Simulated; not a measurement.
# NaPd3O4: from the listed structure to its properties, part 3 of 4

This session takes NaPd3O4 and sets out to relax cell and atoms and compute bands, density of states and charges.

DFT LDA, scalar-relativistic, plane waves, PAW.

**4. Relaxing cell and atoms**

input.yaml

```yaml
crystal:
  lattice:
    - [5.5810365652, 0.0, 0.0]
    - [0.0, 5.5810365652, 0.0]
    - [0.0, 0.0, 5.5810365652]
  atoms:
    - { symbol: Na, position: [0.5, 0.5, 0.5] }
    - { symbol: Na, position: [0.0, 0.0, 0.0] }
    - { symbol: Pd, position: [0.75, 0.0, 0.5] }
    - { symbol: Pd, position: [0.0, 0.5, 0.25] }
    - { symbol: Pd, position: [0.0, 0.5, 0.75] }
    - { symbol: Pd, position: [0.25, 0.0, 0.5] }
    - { symbol: Pd, position: [0.5, 0.75, 0.0] }
    - { symbol: Pd, position: [0.5, 0.25, 0.0] }
    - { symbol: O, position: [0.75, 0.25, 0.25] }
    - { symbol: O, position: [0.25, 0.25, 0.75] }
    - { symbol: O, position: [0.25, 0.75, 0.25] }
    - { symbol: O, position: [0.75, 0.75, 0.75] }
    - { symbol: O, position: [0.25, 0.25, 0.25] }
    - { symbol: O, position: [0.75, 0.75, 0.25] }
    - { symbol: O, position: [0.75, 0.25, 0.75] }
    - { symbol: O, position: [0.25, 0.75, 0.75] }
basis:
  ecutwfc: 420
kpoints:
  mp_grid: { grid: [6, 6, 6] }
hamiltonian:
  xc: lda
scf:
  occupations: { method: gaussian, width: 0.1 }
output:
  forces: true
  stress: true
  eigenvalues: true
relax:
  adjacent_minimum: "off"
  f_tol: 0.005
  max_steps: 80
  cell: { stress_tol: 0.05 }
```

Command:

```bash
$ dft run input.yaml --threads 4 --pin off --max-ram 10240MiB --backend cpu --events-out ev --progress --plain --runs-dir out
```

The log of the run:

```text
Warning: RAYON_NUM_THREADS=4 ignored (pool sized by the plan → 4); use --threads N
Engine: dft, aarch64-unknown-linux-gnu
Pseudopotentials: kind: paw
Pseudopotential: Na, paw, valence charge 9, recommended cutoff 420 eV (normal), Na.paw
Pseudopotential: Pd, paw, valence charge 18, recommended cutoff 420 eV (normal), Pd.paw
Pseudopotential: O, paw, valence charge 6, recommended cutoff 420 eV (normal), O.paw
Functional definition: SPW92
  exchange = slater_x
  correlation = pw_c
Crystal: 16 atoms, lattice volume = 173.838 Å³
Basis set: ecut = 420 eV, 3407 PW (Γ)
Bands: 105, of which v1, the nominal top of the filled ones, is band 87 counted from 1 (86 counted from 0)
Symmetry: 48 space group operations
Space group: Pm-3n (ITA 223), of the structure as read, at distance tolerance 5.6e-5 Å
k-points: 20 of 216
Non-local potential: Na, projectors of the file, l = 0: 3, l = 1: 2, l = 2: 1
Non-local potential: Pd, projectors of the file, l = 0: 2, l = 1: 2, l = 2: 2, l = 3: 1
Non-local potential: O, projectors of the file, l = 0: 2, l = 1: 2, l = 2: 1
PAW form: soft (Blöchl's): semilocal exchange-correlation on the pseudo side does not see the compensation charge
PAW frozen core: Na, regenerated for the run's functional, and the local potential with it (the file was generated under x = pbe(κ = 0.804, μ = 0.2195149727645171), c = pbe(β = 0.06672455060314922))
PAW frozen core: Pd, regenerated for the run's functional, and the local potential with it (the file was generated under x = pbe(κ = 0.804, μ = 0.2195149727645171), c = pbe(β = 0.06672455060314922))
PAW frozen core: O, regenerated for the run's functional, and the local potential with it (the file was generated under x = pbe(κ = 0.804, μ = 0.2195149727645171), c = pbe(β = 0.06672455060314922))
PAW one-centre angular grid: Na, 110 points (default); XC on 64 Gauss nodes
PAW one-centre angular grid: Pd, 590 points (default); XC on 64 Gauss nodes
PAW one-centre angular grid: O, 110 points (default); XC on 64 Gauss nodes
Initial density: superposition of atomic densities (neutral atoms: chi_scale 0, normalization atom), corrected by the library's trained network
Initial wavefunctions: pseudopotential atomic-orbital guess
Functional: x = slater, c = lda
SCF iter   1: F=—  HF=-48436.252667 eV  |F-HF|=—  |Δ(HF+E_count)|=         —  Δρ=2.26e-2  dr2=4.84e-1  ethr=1.77e-3  ⟨swp⟩=5.5  Hψ=7528  notcnv=0  defer=50
preconditioner: auto → Kerker (q_TF=auto, 2.729 Å⁻¹)  [metal: Δε(μ)=0.016 eV  Ē_g=12.796 eV  σ=0.100 eV  W_gap=0.09  n_scr=56 (ndim 8)  ℏωp=31.1 eV  f_vac=0.001  D(μ)=6.99/eV (n_scr^D=56)]
SCF iter   2: F=—  HF=-48436.110866 eV  |F-HF|=—  |Δ(HF+E_count)|=   1.42e-1  Δρ=9.75e-3  dr2=1.07e-1  ethr=2.78e-4  ⟨swp⟩=3.0  Hψ=3922  notcnv=0  defer=190
SCF iter   3: F=—  HF=-48436.073044 eV  |F-HF|=—  |Δ(HF+E_count)|=   3.78e-2  Δρ=1.91e-3  dr2=8.17e-3  ethr=6.17e-5  ⟨swp⟩=2.0  Hψ=2874  notcnv=0  defer=190
SCF iter   4: F=—  HF=-48436.070958 eV  |F-HF|=—  |Δ(HF+E_count)|=   2.09e-3  Δρ=6.45e-4  dr2=1.63e-3  ethr=4.69e-6  ⟨swp⟩=1.9  Hψ=2588  notcnv=0  defer=190
SCF iter   5: F=—  HF=-48436.070356 eV  |F-HF|=—  |Δ(HF+E_count)|=   6.02e-4  Δρ=2.80e-4  dr2=3.34e-4  ethr=9.36e-7  ⟨swp⟩=2.0  Hψ=2827  notcnv=0  defer=190
SCF iter   6: F=—  HF=-48436.070194 eV  |F-HF|=—  |Δ(HF+E_count)|=   1.61e-4  Δρ=1.15e-4  dr2=3.60e-5  ethr=1.92e-7  ⟨swp⟩=2.1  Hψ=2897  notcnv=0  defer=190
SCF iter   7: F=—  HF=-48436.070175 eV  |F-HF|=—  |Δ(HF+E_count)|=   1.92e-5  Δρ=4.54e-5  dr2=2.84e-6  ethr=2.07e-8  ⟨swp⟩=2.0  Hψ=3134  notcnv=0  defer=190
SCF iter   8: F=—  HF=-48436.070175 eV  |F-HF|=—  |Δ(HF+E_count)|=   7.25e-7  Δρ=1.15e-5  dr2=1.51e-7  ethr=1.63e-9  ⟨swp⟩=2.0  Hψ=3091  notcnv=0  defer=190
SCF iter   9: F=-48436.070175 eV  HF=-48436.070175 eV  |F-HF|=2.50e-9  |Δ(HF+E_count)|=   1.96e-8  Δρ=2.42e-6  dr2=9.52e-9  ethr=5.75e-11  ⟨swp⟩=9.1  Hψ=7733  notcnv=0
SCF 1 converged in 9 iterations: F = -48436.070175 eV  dr2 = 9.52e-9
relax step   1: F+E_penalty+E_count = -48436.07017452 eV  Δ(F+E_penalty+E_count) = +0.000e0 eV  max|allowed force component| = 1.391e-17 eV/Å  Δτ_max = 0.0000 Å  P = +0.026 GPa  Ω = 173.838 Å³  (9 SCF iters, dr2 threshold 1.00e-7 eV, accepted)
Initial density: handed on by an earlier stage of this run
Initial wavefunctions: pseudopotential atomic-orbital guess (no wavefunctions were taken with the density)
iter 1 solved again at ethr=5.01e-8 eV; its pass at ethr=3.10e-3 eV (dr2=8.72e-5 eV) is discarded
SCF iter   1: F=—  HF=-48436.070173 eV  |F-HF|=—  |Δ(HF+E_count)|=         —  Δρ=2.55e-6  dr2=1.02e-8  ethr=5.01e-8  ⟨swp⟩=3.0  Hψ=12915  notcnv=0
eigensolver tolerance schedule: the retry pair's looser diagonalisation over-reported the residual by 8545.80 of it (diagonalisation noise at 0.16 of the residual, at the tolerance the schedule requests for it); recorded, not acted on — ethr = c·dr2/N_el stays at c = 1.0e-1
preconditioner: auto → Kerker (q_TF=auto, 2.729 Å⁻¹)  [metal: Δε(μ)=0.014 eV  Ē_g=12.837 eV  σ=0.100 eV  W_gap=0.08  n_scr=56 (ndim 8)  ℏωp=31.1 eV  f_vac=0.000  D(μ)=7.41/eV (n_scr^D=80)]
SCF iter   2: F=—  HF=-48436.070175 eV  |F-HF|=—  |Δ(HF+E_count)|=   1.63e-6  Δρ=1.55e-6  dr2=3.92e-9  ethr=5.87e-12  ⟨swp⟩=2.8  Hψ=4351  notcnv=0
SCF iter   3: F=—  HF=-48436.070175 eV  |F-HF|=—  |Δ(HF+E_count)|=  9.46e-11  Δρ=5.80e-7  dr2=6.16e-10  ethr=2.25e-12  ⟨swp⟩=1.0  Hψ=2100  notcnv=0
iter 4 did not close the SCF: its close was put off for the readings that it lacked (scf_convergence_deferred on its scf_iter line)
SCF iter   4: F=-48436.070175 eV  HF=-48436.070175 eV  |F-HF|=2.91e-11  |Δ(HF+E_count)|=  4.37e-11  Δρ=1.81e-7  dr2=5.36e-11  ethr=1.00e-12  ⟨swp⟩=1.0  Hψ=2100  notcnv=0
iter 5 did not close the SCF: its close was put off for the readings that it lacked (scf_convergence_deferred on its scf_iter line)
SCF iter   5: F=-48436.070175 eV  HF=-48436.070175 eV  |F-HF|=2.91e-11  |Δ(HF+E_count)|=    0.00e0  Δρ=6.33e-8  dr2=1.65e-11  ethr=1.00e-12  ⟨swp⟩=1.0  Hψ=2100  notcnv=0
iter 6 did not close the SCF: its close was put off for the readings that it lacked (scf_convergence_deferred on its scf_iter line)
SCF iter   6: F=-48436.070175 eV  HF=-48436.070175 eV  |F-HF|=1.46e-11  |Δ(HF+E_count)|=    0.00e0  Δρ=4.99e-8  dr2=3.70e-12  ethr=1.00e-12  ⟨swp⟩=1.0  Hψ=2100  notcnv=0
iter 7 did not close the SCF: its close was put off for the readings that it lacked (scf_convergence_deferred on its scf_iter line)
SCF iter   7: F=-48436.070175 eV  HF=-48436.070175 eV  |F-HF|=0.00e0  |Δ(HF+E_count)|=  1.46e-11  Δρ=1.00e-8  dr2=2.63e-13  ethr=1.00e-12  ⟨swp⟩=1.0  Hψ=2100  notcnv=0
SCF iter   8: F=-48436.070175 eV  HF=-48436.070175 eV  |F-HF|=1.46e-11  |Δ(HF+E_count)|=    0.00e0  Δρ=6.16e-9  dr2=4.30e-14  ethr=1.00e-12  ⟨swp⟩=1.4  Hψ=4397  notcnv=0
SCF 2 converged in 8 iterations: F = -48436.070175 eV  dr2 = 4.30e-14
relax step   2: F+E_penalty+E_count = -48436.07017452 eV  Δ(F+E_penalty+E_count) = -1.724e-9 eV  max|allowed force component| = 1.386e-17 eV/Å  Δτ_max = 0.0000 Å  P = +0.026 GPa  Ω = 173.838 Å³  stress off target by 2.60e-2 GPa  SCF on the basis re-selected at this cell (its energy is not comparable with the rows above)  (8 SCF iters)
basis re-selected at this cell: Δ(F+E_penalty+E_count) = -1.724e-9 eV, ΔP = -0.000 GPa vs the last step (what re-selecting the basis moved, of the pressure what is left beyond the Pulay correction that the steps carried, after the strain that the cell walked since its last selection, with what the two solves' SCF thresholds leave and, on support functions, any second-order correction that the steps lacked; it is no measure of the basis error at this ecutwfc). This SCF's stress stands 2.60e-2 GPa from its target on what of the cell is left free (relax.cell.stress_tol is 5.00e-2 GPa) and its largest allowed force component is 1.39e-17 eV/Å (relax.f_tol is 5.00e-3 eV/Å): within both
SCF converged after 8 iterations
Free energy (F): -48436.070175 eV
Harris-Foulkes:  -48436.070175 eV  (|F-HF|=1.46e-11)
Internal energy: -48436.033132 eV  (E = F + TS)
E sigma→0 (E₀):  -48436.051653 eV
Entropy (-TS):   -0.037042 eV (-2.315 meV/atom)
Fermi energy:    13.112190 eV
--- Per-component energies (eV) ---
  E_band       = -1640.342758
  E_kinetic    = 4703.050916
  E_local      = -16832.302603  (includes V_loc(G=0)·N_el)
  E_nonlocal   = 1970.406558
  E_hartree    = 6488.880214
  E_xc         = -1659.107770
  E_vxc        = -2108.856445  (∫ρ·V_xc dr)
  E_paw        = -23393.884469  (= ΣΔE_a)
  E_vpaw       = -2350.422835  (= ΣTr[D̂ρ^β])
  E_aug_tail   = 0.021214  (compensation charges beyond the density's cutoff)
  E_ewald      = -19718.238747
  E_core_change = 5.141555  (= ΣΔE_core)
  E_smearing   = -0.037042  (= −TS)
  E_closure    = 0.000000  (closes the sum)
  Σ components = -48436.070175   (vs F -48436.070175, Δ=0.00e0)
--- Forces (eV/Å), atoms counted from 1 ---
  atom   1  Na     0.00000000    -0.00000000     0.00000000
  atom   2  Na     0.00000000     0.00000000     0.00000000
  atom   3  Pd    -0.00000000    -0.00000000     0.00000000
  atom   4  Pd     0.00000000     0.00000000     0.00000000
  atom   5  Pd    -0.00000000    -0.00000000     0.00000000
  atom   6  Pd     0.00000000     0.00000000     0.00000000
  atom   7  Pd    -0.00000000    -0.00000000     0.00000000
  atom   8  Pd     0.00000000     0.00000000     0.00000000
  atom   9  O     -0.00000000    -0.00000000     0.00000000
  atom  10  O     -0.00000000    -0.00000000     0.00000000
  atom  11  O      0.00000000     0.00000000    -0.00000000
  atom  12  O      0.00000000    -0.00000000    -0.00000000
  atom  13  O     -0.00000000     0.00000000     0.00000000
  atom  14  O      0.00000000     0.00000000    -0.00000000
  atom  15  O     -0.00000000    -0.00000000     0.00000000
  atom  16  O     -0.00000000     0.00000000    -0.00000000
  max |Σ_I F_I| component: 1.16e-17 eV/Å
--- Stress (GPa, compression-positive) ---
        0.026024       0.000000      -0.000000
        0.000000       0.026024       0.000000
       -0.000000      -0.000000       0.026024
  P = ⅓ Tr σ = 0.0260 GPa (0.260 kbar)
--- Band table (eV; the first three rows and the last of 20) ---
  k-point 0: bands = ["-71.7096", "-71.7069", "-71.7069", "-71.6934", "-71.6934", "-71.6934", "-37.6661", "-37.6661", "-37.6661", "-37.6398", "-37.6398", "-37.6398", "-37.6328", "-37.6328", "-37.6328", "-37.6260", "-37.6260", "-37.6260", "-37.2497", "-37.2497", "-37.2409", "-37.0659", "-37.0659", "-37.0659", "-36.0403", "-36.0399", "-8.6456", "-8.6456", "-8.6456", "-8.5974", "-8.5974", "-8.5974", "-6.0190", "-4.9613", "-4.9613", "-4.9613", "-4.9154", "-4.7097", "-4.7097", "-4.7097", "5.6908", "5.6908", "6.3392", "6.3714", "6.3714", "6.4052", "6.4052", "6.4052", "6.9658", "6.9658", "6.9658", "7.0647", "7.0647", "7.0647", "8.6738", "8.7684", "8.7684", "8.8855", "8.8855", "8.8855", "10.0296", "10.0296", "10.0296", "10.0856", "10.0856", "10.0856", "10.4817", "10.4817", "10.4817", "10.5485", "10.5485", "10.5485", "10.7525", "10.7525", "11.2666", "11.2666", "11.2666", "11.8098", "12.6364", "12.6364", "12.6364", "12.6519", "12.6519", "12.6519", "12.7773", "12.9812", "13.6763", "13.6763", "13.6763", "15.8327", "15.8327", "15.8327", "16.4444", "16.4444", "16.6146", "17.0725", "17.0725", "20.3374", "20.4947", "20.4947", "20.4947", "21.6493", "21.9412", "21.9412", "25.6359"]
  k-point 1: bands = ["-71.7092", "-71.7070", "-71.7062", "-71.6943", "-71.6933", "-71.6933", "-37.6663", "-37.6663", "-37.6639", "-37.6407", "-37.6407", "-37.6389", "-37.6351", "-37.6309", "-37.6309", "-37.6269", "-37.6267", "-37.6267", "-37.2493", "-37.2457", "-37.2333", "-37.0781", "-37.0659", "-37.0659", "-36.0402", "-36.0399", "-8.6439", "-8.6421", "-8.6421", "-8.6025", "-8.6003", "-8.6003", "-5.9538", "-5.0400", "-5.0080", "-5.0080", "-4.9018", "-4.7237", "-4.6605", "-4.6605", "5.7027", "5.7844", "6.2670", "6.2804", "6.3181", "6.3181", "6.3230", "6.5988", "6.8358", "6.8358", "6.9608", "7.2946", "7.4898", "7.4898", "8.5622", "8.5622", "8.7003", "8.7444", "8.7676", "8.8352", "9.8590", "9.8590", "10.0730", "10.0879", "10.0926", "10.3143", "10.3143", "10.3334", "10.3334", "10.4998", "10.6978", "10.6978", "10.7686", "11.0183", "11.1389", "11.4268", "11.4268", "11.8564", "12.3397", "12.5035", "12.5035", "12.6104", "12.6798", "12.6798", "12.8941", "13.1447", "13.1923", "13.6481", "13.6481", "15.6153", "15.7816", "15.7816", "16.4648", "16.4695", "16.8621", "17.2931", "17.5658", "19.7059", "20.7451", "20.7538", "20.7538", "21.7902", "21.8536", "22.2844", "24.9884"]
  k-point 2: bands = ["-71.7085", "-71.7074", "-71.7039", "-71.6969", "-71.6934", "-71.6934", "-37.6670", "-37.6670", "-37.6579", "-37.6413", "-37.6413", "-37.6413", "-37.6364", "-37.6294", "-37.6288", "-37.6288", "-37.6276", "-37.6276", "-37.2482", "-37.2455", "-37.2016", "-37.1114", "-37.0659", "-37.0659", "-36.0401", "-36.0399", "-8.6383", "-8.6329", "-8.6329", "-8.6149", "-8.6085", "-8.6085", "-5.7727", "-5.2476", "-5.0744", "-5.0744", "-4.8646", "-4.7617", "-4.5888", "-4.5888", "5.7327", "5.8234", "6.1465", "6.1465", "6.1519", "6.2184", "6.5795", "6.8758", "6.9375", "7.0219", "7.0219", "7.7560", "7.8679", "7.8679", "8.2094", "8.2094", "8.2750", "8.6329", "8.7725", "8.7748", "9.5780", "9.5780", "9.9061", "9.9061", "10.0559", "10.1224", "10.2631", "10.4445", "10.5967", "10.5967", "10.8235", "10.8559", "11.0333", "11.0333", "11.0523", "11.7096", "11.7096", "11.9269", "11.9668", "12.1082", "12.4034", "12.4034", "12.5852", "12.5852", "12.6295", "12.8598", "13.5522", "13.5522", "13.7530", "15.0726", "15.6859", "15.6859", "16.5046", "16.5100", "17.4616", "17.8388", "18.2978", "18.9559", "20.6967", "21.3946", "21.3946", "21.4447", "22.3018", "22.9013", "23.9972"]
  k-point 19: bands = ["-71.7006", "-71.7006", "-71.7006", "-71.7006", "-71.7006", "-71.7006", "-37.6636", "-37.6636", "-37.6413", "-37.6413", "-37.6413", "-37.6413", "-37.6413", "-37.6413", "-37.6301", "-37.6301", "-37.6301", "-37.6301", "-37.1566", "-37.1566", "-37.1566", "-37.1566", "-37.1566", "-37.1566", "-36.0398", "-36.0398", "-8.6245", "-8.6245", "-8.6245", "-8.6245", "-8.6245", "-8.6245", "-5.1309", "-5.1309", "-5.1309", "-5.1309", "-5.1309", "-5.1309", "-4.6355", "-4.6355", "5.8398", "5.8398", "5.8398", "5.8398", "5.8398", "5.8398", "7.9495", "7.9495", "7.9495", "7.9495", "7.9495", "7.9495", "8.3259", "8.3259", "8.3259", "8.3259", "8.4754", "8.4754", "8.6147", "8.6147", "8.6147", "8.6147", "8.6147", "8.6147", "10.2467", "10.2467", "10.2467", "10.2467", "10.2467", "10.2467", "11.4944", "11.4944", "11.4944", "11.4944", "11.4944", "11.4944", "11.5556", "11.5556", "11.5556", "11.5556", "12.2813", "12.2813", "12.3318", "12.3318", "12.3318", "12.3318", "12.3318", "12.3318", "14.9908", "14.9908", "14.9908", "14.9908", "14.9908", "14.9908", "20.0708", "20.0708", "20.0708", "20.0708", "20.0708", "20.0708", "21.6829", "21.6829", "25.3251", "25.3251", "25.3251"]
--- Relaxed structure (1 steps of the walk, 1 accepted, 1 SCFs on fresh bases) ---
  F+E_penalty+E_count = -48436.07017452 eV   max|allowed force component| = 1.386e-17 eV/Å   (the final SCF, on the basis selected at the relaxed cell)
  cell:  # Å, volume = 173.8380 Å³
    - [5.5810365652, 0.0, 0.0]
    - [0.0, 5.5810365652, 0.0]
    - [0.0, 0.0, 5.5810365652]
  atoms:
    - { symbol: Na, position: [0.5, 0.5, 0.5] }
    - { symbol: Na, position: [0.0, 0.0, 0.0] }
    - { symbol: Pd, position: [0.7499999999999999, 0.0, 0.5] }
    - { symbol: Pd, position: [0.0, 0.5, 0.25] }
    - { symbol: Pd, position: [0.0, 0.5, 0.7499999999999999] }
    - { symbol: Pd, position: [0.25, 0.0, 0.5] }
    - { symbol: Pd, position: [0.5, 0.7499999999999999, 0.0] }
    - { symbol: Pd, position: [0.5, 0.25, 0.0] }
    - { symbol: O, position: [0.7499999999999999, 0.25, 0.25] }
    - { symbol: O, position: [0.25, 0.25, 0.7499999999999999] }
    - { symbol: O, position: [0.25, 0.7499999999999999, 0.25] }
    - { symbol: O, position: [0.7499999999999999, 0.7499999999999999, 0.7499999999999999] }
    - { symbol: O, position: [0.25, 0.25, 0.25] }
    - { symbol: O, position: [0.7499999999999999, 0.7499999999999999, 0.25] }
    - { symbol: O, position: [0.7499999999999999, 0.25, 0.7499999999999999] }
    - { symbol: O, position: [0.25, 0.7499999999999999, 0.7499999999999999] }
```

Wall time 27 s (4 threads of Arm Neoverse N1, shared host); peak memory 0.79 GiB.

The steps of the relaxation:

```csv
step,E - E(step 1) (eV/cell),largest force component (eV/Å),pressure (GPa),volume (Å³)
1,0.0000,0.0000,0.03,173.84
2,0.0000,0.0000,0.03,173.84
```

Step 1 is the start. Step 2 repeats the geometry before it on a plane-wave basis chosen anew for that cell, so its energy need not be comparable with the rows above.

|  | before | after | change |
| --- | --- | --- | --- |
| a (Å) | 5.581 | 5.581 | 0.0 % |
| b (Å) | 5.581 | 5.581 | 0.0 % |
| c (Å) | 5.581 | 5.581 | 0.0 % |
| volume (Å³/atom) | 10.86 | 10.86 | 0.0 % |
| shortest distance (Å) | 1.973 | 1.973 | 0.0 % |
| space group (0.01 Å) | Pm-3n | Pm-3n | same |

The run keeps the 48 symmetry operations of the start, so it could not have lowered the symmetry.

(Part 3 of 4 ends here.)
